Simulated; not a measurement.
# CH3ClGeO: a spread of methods and bases

How do the results and run time of CH3ClGeO respond when the settings are drawn wide?

The runs use an electronic-structure code, Gaussian basis; the settings change from run to run.

## (1) The relaxed structure

The geometry comes from an earlier relaxation with PBE0-D4 in a triple-zeta def2 set; it is a stationary point, not always the lowest conformer.

SMILES `O=[CH][GeH2][Cl]`, 7 atoms, charge 0, spin multiplicity 1.

Atoms are counted from 1 here; the program's logs count them from 0.

Bond lengths: O1–C2 1.197 Å, C2–Ge3 2.008 Å, C2–H5 1.114 Å, Ge3–Cl4 2.157 Å, Ge3–H6 1.533 Å, Ge3–H7 1.533 Å. Angles: O1–C2–Ge3 120.9°, O1–C2–H5 121.5°, Ge3–C2–H5 117.6°, C2–Ge3–Cl4 106.1°, C2–Ge3–H6 111.1°, C2–Ge3–H7 111.1°, Cl4–Ge3–H6 108.1°, Cl4–Ge3–H7 108.1°, H6–Ge3–H7 112.2°.

## (2) r2SCAN0/def2-TZVP

Options: charge +1, multiplicity 2, atoms shaken by 0.03 Å, relativity set to none, high accuracy, the search for lower states set to light.

Input file in.yaml:

```yaml
crystal:
  periodic: [false, false, false]
  atoms:
    - {symbol: O, position_ang: [0.979421, -1.661569, 0.952438]}
    - {symbol: C, position_ang: [0.243269, -1.179723, 0.166527]}
    - {symbol: Ge, position_ang: [-0.033472, 0.712887, -0.020974]}
    - {symbol: Cl, position_ang: [-1.438217, 1.032644, -1.650683]}
    - {symbol: H, position_ang: [-0.343151, -1.885054, -0.475378]}
    - {symbol: H, position_ang: [-0.641829, 1.355560, 1.315062]}
    - {symbol: H, position_ang: [1.284127, 1.523267, -0.415542]}
basis:
  gaussian: {orbitals: def2-TZVP}
total_charge: 1
magnetization: {spin_polarized: true, initial_magnetization: 1}
hamiltonian: {xc: {name: r2SCAN0}, pseudopotentials: {relativity: none}}
accuracy: high
scf: {lower_state_search: light}
output: {forces: true}
```

Launch:

```sh
$ dft run in.yaml --threads 2 --pin off --events-out ev --progress --plain --max-ram 4352MiB
```

Standard output:

```text
Functional definition: r2SCAN0
  name "r2SCAN0"
  cite "Bursch, Neugebauer, Ehlert & Grimme, J. Chem. Phys. 156, 134105 (2022) doi:10.1063/5.0086040"
  cite "Furness, Kaplan, Ning, Perdew & Sun, J. Phys. Chem. Lett. 11, 8208 (2020) doi:10.1021/acs.jpclett.0c02405"
  cite "Furness, Kaplan, Ning, Perdew & Sun, J. Phys. Chem. Lett. 11, 9248 (2020) doi:10.1021/acs.jpclett.0c03077"
  parent r2scan
  parameter a = 0.25
  parameter k0 = 0.174
  parameter k1 = 0.065
  parameter a1 = 4.9479
  exchange = (1 - a)*r2scan_x(k0 = k0, k1 = k1, a1 = a1) + a*exact_x
  correlation = r2scan_c
2798 factors; integrals over basis functions are off by at most 1.3e-8 eV
mean field evaluation 1: about -72150.3340 eV, gradient 5.0e1 eV
mean field evaluation 2: about -72067.2719 eV, gradient 1.3e2 eV
mean field evaluation 4: about -72157.0765 eV, gradient 3.1e1 eV
mean field evaluation 8: about -72161.8125 eV, gradient 5.7e-1 eV
mean field evaluation 16: about -72161.8731 eV, gradient 1.7e-2 eV
mean field evaluation 32: about -72161.8731 eV, gradient 9.5e-7 eV
mean field -72161.87313237 eV, -2651.8999245403 hartree, gradient 5.5e-8 eV, S^2 0.762622; 2 other end points of the search recorded, 0 dependent functions left out
the calculation of the forces begins
reference -72161.87313411 eV, -2651.8999246040 hartree; 33, 32 occupied and 132, 133 virtual orbitals, 2798 factors
Total energy: -72161.87313411 eV, -2651.8999246040 hartree
Atom 0 at     0.979421    -1.661569     0.952438 Å, force    -0.364642     0.608256    -0.440759 eV/Å
Atom 1 at     0.243269    -1.179723     0.166527 Å, force     0.719015    -3.212189     0.744780 eV/Å
Atom 2 at    -0.033472     0.712887    -0.020974 Å, force    -0.833803     5.120620    -0.648703 eV/Å
Atom 3 at    -1.438217     1.032644    -1.650683 Å, force     0.865611    -0.591706     1.060608 eV/Å
Atom 4 at    -0.343151    -1.885054    -0.475378 Å, force    -0.064035     0.230413    -0.112161 eV/Å
Atom 5 at    -0.641829     1.355560     1.315062 Å, force     0.347645    -1.028965    -0.840112 eV/Å
Atom 6 at     1.284127     1.523267    -0.415542 Å, force    -0.669790    -1.126429     0.236346 eV/Å
Dipole moment:     0.349263    -0.728073     0.384320 e Å
```

Run time: 47 s. Hardware: 2 threads of Arm Neoverse V2, shared host; peak memory 1.1 GiB.

Largest force 5.228 eV/Å, ⟨S²⟩ 0.763.

## (3) wPBEh/x2c-TZVPPall

Set apart from the defaults: a grid of angular degree 11.

Input file in.yaml:

```yaml
crystal:
  periodic: [false, false, false]
  atoms:
    - {symbol: O, position_ang: [0.989568, -1.661571, 0.986995]}
    - {symbol: C, position_ang: [0.237049, -1.207752, 0.174257]}
    - {symbol: Ge, position_ang: [-0.025483, 0.775297, 0.004313]}
    - {symbol: Cl, position_ang: [-1.457432, 1.054862, -1.583744]}
    - {symbol: H, position_ang: [-0.341476, -1.865551, -0.513229]}
    - {symbol: H, position_ang: [-0.619118, 1.365230, 1.288777]}
    - {symbol: H, position_ang: [1.278191, 1.471485, -0.403070]}
basis:
  gaussian: {orbitals: x2c-TZVPPall, final_grid: {core_spheres: 5, valence_spheres: 4, degree: 11}}
hamiltonian: {xc: {name: wPBEh}}
output: {forces: true}
```

The command is unchanged.

Standard output:

```text
Functional definition: wPBEh
  name "wPBEh"
  cite "Heyd, Scuseria & Ernzerhof, J. Chem. Phys. 118, 8207 (2003) doi:10.1063/1.1564060"
  cite "Krukau, Vydrov, Izmaylov & Scuseria, J. Chem. Phys. 125, 224106 (2006) doi:10.1063/1.2404663"
  cite "Heyd & Scuseria, J. Chem. Phys. 120, 7274 (2004) doi:10.1063/1.1668634"
  cite "Ernzerhof & Perdew, J. Chem. Phys. 109, 3313 (1998) doi:10.1063/1.476928"
  cite "Perdew, Burke & Ernzerhof, Phys. Rev. Lett. 77, 3865 (1996) doi:10.1103/PhysRevLett.77.3865"
  parent pbe
  parameter a = 0.25
  parameter omega = 0.11/bohr
  exchange = wpbe_x - a*pbe_x_sr(omega) + a*exact_x_sr(omega)
  correlation = pbe_c
1234 factors; their error is unknown
89 factors; integrals over basis functions are off by at most 4.0e-7 eV
mean field evaluation 1: about -72791.8752 eV, gradient 4.6e1 eV
mean field evaluation 2: about -72779.8514 eV, gradient 9.1e1 eV
mean field evaluation 4: about -72795.4054 eV, gradient 5.3e0 eV
mean field evaluation 8: about -72795.5915 eV, gradient 8.5e-1 eV
mean field evaluation 16: about -72795.5924 eV, gradient 5.3e-4 eV
mean field -72795.59244860 eV, -2675.1886798614 hartree, gradient 5.5e-5 eV, S^2 0.000000; 0 other end points of the search recorded, 0 dependent functions left out
the calculation of the forces begins
reference -72795.59248694 eV, -2675.1886812704 hartree; 33, 33 occupied and 161, 161 virtual orbitals, 1234 factors
Total energy: -72795.59248694 eV, -2675.1886812704 hartree
Relativity: scalar
Atom 0 at     0.989568    -1.661571     0.986995 Å, force    -0.067189     0.053578    -0.074122 eV/Å
Atom 1 at     0.237049    -1.207752     0.174257 Å, force     0.070743    -0.032609     0.078593 eV/Å
Atom 2 at    -0.025483     0.775297     0.004313 Å, force     0.107791    -0.037553     0.119913 eV/Å
Atom 3 at    -1.457432     1.054862    -1.583744 Å, force    -0.054305     0.037083    -0.060051 eV/Å
Atom 4 at    -0.341476    -1.865551    -0.513229 Å, force     0.012835     0.083409     0.020433 eV/Å
Atom 5 at    -0.619118     1.365230     1.288777 Å, force     0.017596    -0.048990    -0.089289 eV/Å
Atom 6 at     1.278191     1.471485    -0.403070 Å, force    -0.087472    -0.054919     0.004523 eV/Å
Dipole moment:     0.004882     0.088042     0.011851 e Å
```

It took 4.6 s on 2 threads of Arm Neoverse V2, shared host; peak memory 0.51 GiB.

Largest force 0.166 eV/Å, dipole 0.43 D.

## (4) rPW86-PBE/ANO-RCC-VTZP

Options: atoms shaken by 0.08 Å, D3(BJ) dispersion, the search for lower states set to off.

Input file in.yaml:

```yaml
crystal:
  periodic: [false, false, false]
  atoms:
    - {symbol: O, position_ang: [1.003136, -1.560828, 0.959952]}
    - {symbol: C, position_ang: [0.336894, -1.271575, 0.197840]}
    - {symbol: Ge, position_ang: [-0.123958, 0.793636, -0.049279]}
    - {symbol: Cl, position_ang: [-1.381597, 1.188806, -1.640305]}
    - {symbol: H, position_ang: [-0.254589, -1.757931, -0.477251]}
    - {symbol: H, position_ang: [-0.538241, 1.528003, 1.386296]}
    - {symbol: H, position_ang: [1.279865, 1.448562, -0.403349]}
basis:
  gaussian: {orbitals: ANO-RCC-VTZP}
hamiltonian: {xc: {name: rPW86-PBE}, dispersion: d3bj}
scf: {lower_state_search: off}
output: {forces: true}
```

Same command.

Standard output:

```text
Functional definition: rPW86-PBE
  name "rPW86-PBE"
  cite "Murray, Lee & Langreth, J. Chem. Theory Comput. 5, 2754 (2009) doi:10.1021/ct900365q"
  cite "Perdew, Burke & Ernzerhof, Phys. Rev. Lett. 77, 3865 (1996) doi:10.1103/PhysRevLett.77.3865"
  parent pbe
  exchange = rpw86_x
  correlation = pbe_c
these checks for a lower state are left out or cut short: stability, starts, cluster_reference, orbital_swaps, neighbouring_geometries, increment
1372 factors; their error is unknown
mean field evaluation 1: about -72842.9672 eV, gradient 6.4e1 eV
mean field evaluation 2: about -72807.4321 eV, gradient 1.4e2 eV
mean field evaluation 4: about -72849.7445 eV, gradient 1.5e1 eV
mean field evaluation 8: about -72850.1027 eV, gradient 1.1e-1 eV
mean field evaluation 16: about -72850.0659 eV, gradient 2.4e-4 eV
mean field -72850.06586278 eV, -2677.1905409089 hartree, gradient 2.6e-6 eV, S^2 0.000000; 0 other end points of the search recorded, 0 dependent functions left out
the calculation of the forces begins
reference -72850.06602592 eV, -2677.1905469044 hartree; 33, 33 occupied and 146, 146 virtual orbitals, 1372 factors
Total energy: -72850.21358621 eV, -2677.1959696449 hartree
Relativity: scalar
Atom 0 at     1.003136    -1.560828     0.959952 Å, force    12.595377    -6.206602    13.930963 eV/Å
Atom 1 at     0.336894    -1.271575     0.197840 Å, force   -11.272812     8.426934   -11.616869 eV/Å
Atom 2 at    -0.123958     0.793636    -0.049279 Å, force     2.263205     0.569711     2.880365 eV/Å
Atom 3 at    -1.381597     1.188806    -1.640305 Å, force    -1.629409     0.465014    -1.765781 eV/Å
Atom 4 at    -0.254589    -1.757931    -0.477251 Å, force    -1.582532    -2.660636    -2.285038 eV/Å
Atom 5 at    -0.538241     1.528003     1.386296 Å, force     0.062065    -0.529724    -1.197661 eV/Å
Atom 6 at     1.279865     1.448562    -0.403349 Å, force    -0.435894    -0.064699     0.054021 eV/Å
Dipole moment:    -0.012183    -0.312152     0.010629 e Å
Checks for a lower state left out: stability, starts, cluster_reference, orbital_swaps, neighbouring_geometries, increment
```

It took 9 s on 2 threads of Arm Neoverse V2, shared host; peak memory 0.32 GiB.

Largest force 19.780 eV/Å, dipole 1.50 D.

## (5) wPBEh/6-31G*

Set apart from the defaults: charge +1, multiplicity 2, atoms shaken by 0.08 Å, density fitting with def2-universal-jkfit, finite nuclei.

Input file in.yaml:

```yaml
crystal:
  periodic: [false, false, false]
  atoms:
    - {symbol: O, position_ang: [0.923320, -1.833794, 0.976274]}
    - {symbol: C, position_ang: [0.269439, -1.265172, 0.201686]}
    - {symbol: Ge, position_ang: [-0.041068, 0.740918, 0.146217]}
    - {symbol: Cl, position_ang: [-1.537202, 1.128315, -1.624081]}
    - {symbol: H, position_ang: [-0.339318, -1.859109, -0.417272]}
    - {symbol: H, position_ang: [-0.662238, 1.290547, 1.228114]}
    - {symbol: H, position_ang: [1.294151, 1.398837, -0.378935]}
basis:
  gaussian: {orbitals: "6-31G*", fitting: {mean_field: def2-universal-jkfit}, nuclear_model: gaussian}
total_charge: 1
magnetization: {spin_polarized: true, initial_magnetization: 1}
hamiltonian: {xc: {name: wPBEh}}
```

The command is unchanged.

Standard output:

```text
Functional definition: wPBEh
  name "wPBEh"
  cite "Heyd, Scuseria & Ernzerhof, J. Chem. Phys. 118, 8207 (2003) doi:10.1063/1.1564060"
  cite "Krukau, Vydrov, Izmaylov & Scuseria, J. Chem. Phys. 125, 224106 (2006) doi:10.1063/1.2404663"
  cite "Heyd & Scuseria, J. Chem. Phys. 120, 7274 (2004) doi:10.1063/1.1668634"
  cite "Ernzerhof & Perdew, J. Chem. Phys. 109, 3313 (1998) doi:10.1063/1.476928"
  cite "Perdew, Burke & Ernzerhof, Phys. Rev. Lett. 77, 3865 (1996) doi:10.1103/PhysRevLett.77.3865"
  parent pbe
  parameter a = 0.25
  parameter omega = 0.11/bohr
  exchange = wpbe_x - a*pbe_x_sr(omega) + a*exact_x_sr(omega)
  correlation = pbe_c
600 factors; integrals over basis functions are off by at most 8.7e-2 eV
600 factors; integrals over basis functions are off by at most 1.8e-7 eV
mean field evaluation 1: about -72131.7714 eV, gradient 4.4e1 eV
mean field evaluation 2: about -72018.4586 eV, gradient 1.3e2 eV
mean field evaluation 4: about -72136.0335 eV, gradient 2.9e1 eV
mean field evaluation 8: about -72141.0502 eV, gradient 1.3e0 eV
mean field evaluation 16: about -72141.0708 eV, gradient 6.6e-3 eV
mean field evaluation 32: about -72140.0896 eV, gradient 3.9e0 eV
mean field -72141.07076066 eV, -2651.1354514803 hartree, gradient 3.4e-5 eV, S^2 0.758273; 4 other end points of the search recorded, 0 dependent functions left out
reference -72141.07079403 eV, -2651.1354527064 hartree; 33, 32 occupied and 57, 58 virtual orbitals, 600 factors
Total energy: -72141.07079403 eV, -2651.1354527064 hartree
```

It took 5.5 s on 2 threads of Arm Neoverse V2, shared host; peak memory 0.32 GiB.

⟨S²⟩ 0.758.

## (6) r2SCAN0/6-31G*

Set apart from the defaults: atoms shaken by 0.08 Å, density fitting with cc-pVTZ-jkfit.

Input file in.yaml:

```yaml
crystal:
  periodic: [false, false, false]
  atoms:
    - {symbol: O, position_ang: [0.958773, -1.503535, 0.967373]}
    - {symbol: C, position_ang: [0.270738, -1.217624, 0.161505]}
    - {symbol: Ge, position_ang: [0.026256, 0.766898, -0.040091]}
    - {symbol: Cl, position_ang: [-1.371157, 1.246089, -1.625806]}
    - {symbol: H, position_ang: [-0.234879, -1.975210, -0.523458]}
    - {symbol: H, position_ang: [-0.568733, 1.331099, 1.439957]}
    - {symbol: H, position_ang: [1.244696, 1.686596, -0.349847]}
basis:
  gaussian: {orbitals: "6-31G*", fitting: {mean_field: cc-pVTZ-jkfit}}
hamiltonian: {xc: {name: r2SCAN0}}
output: {forces: true}
```

The command is unchanged.

Standard output:

```text
Functional definition: r2SCAN0
  name "r2SCAN0"
  cite "Bursch, Neugebauer, Ehlert & Grimme, J. Chem. Phys. 156, 134105 (2022) doi:10.1063/5.0086040"
  cite "Furness, Kaplan, Ning, Perdew & Sun, J. Phys. Chem. Lett. 11, 8208 (2020) doi:10.1021/acs.jpclett.0c02405"
  cite "Furness, Kaplan, Ning, Perdew & Sun, J. Phys. Chem. Lett. 11, 9248 (2020) doi:10.1021/acs.jpclett.0c03077"
  parent r2scan
  parameter a = 0.25
  parameter k0 = 0.174
  parameter k1 = 0.065
  parameter a1 = 4.9479
  exchange = (1 - a)*r2scan_x(k0 = k0, k1 = k1, a1 = a1) + a*exact_x
  correlation = r2scan_c
576 factors; integrals over basis functions are off by at most 1.6e-1 eV
mean field evaluation 1: about -72158.5101 eV, gradient 3.7e1 eV
mean field evaluation 2: about -72154.6854 eV, gradient 5.9e1 eV
mean field evaluation 4: about -72160.9513 eV, gradient 1.9e0 eV
mean field evaluation 8: about -72160.9640 eV, gradient 2.6e-2 eV
mean field -72160.96404022 eV, -2651.8665160200 hartree, gradient 2.3e-5 eV, S^2 0.000000; 0 other end points of the search recorded, 0 dependent functions left out
the calculation of the forces begins
reference -72160.96404786 eV, -2651.8665163006 hartree; 33, 33 occupied and 57, 57 virtual orbitals, 576 factors
Total energy: -72160.96404786 eV, -2651.8665163006 hartree
Atom 0 at     0.958773    -1.503535     0.967373 Å, force     7.919443    -3.777794     9.470504 eV/Å
Atom 1 at     0.270738    -1.217624     0.161505 Å, force    -7.413320     2.998129    -9.471141 eV/Å
Atom 2 at     0.026256     0.766898    -0.040091 Å, force    -0.872279     1.580311     1.364072 eV/Å
Atom 3 at    -1.371157     1.246089    -1.625806 Å, force    -0.104157    -0.061084     0.045333 eV/Å
Atom 4 at    -0.234879    -1.975210    -0.523458 Å, force     0.016425     0.573458     0.245874 eV/Å
Atom 5 at    -0.568733     1.331099     1.439957 Å, force     0.554616    -0.722804    -1.721102 eV/Å
Atom 6 at     1.244696     1.686596    -0.349847 Å, force    -0.100727    -0.590216     0.066460 eV/Å
Dipole moment:     0.167332    -0.196236     0.074303 e Å
```

Run time: 2.9 s. Hardware: 2 threads of Arm Neoverse V2, shared host.

Largest force 12.910 eV/Å, dipole 1.29 D.

(Continued in part 2 of 2.)
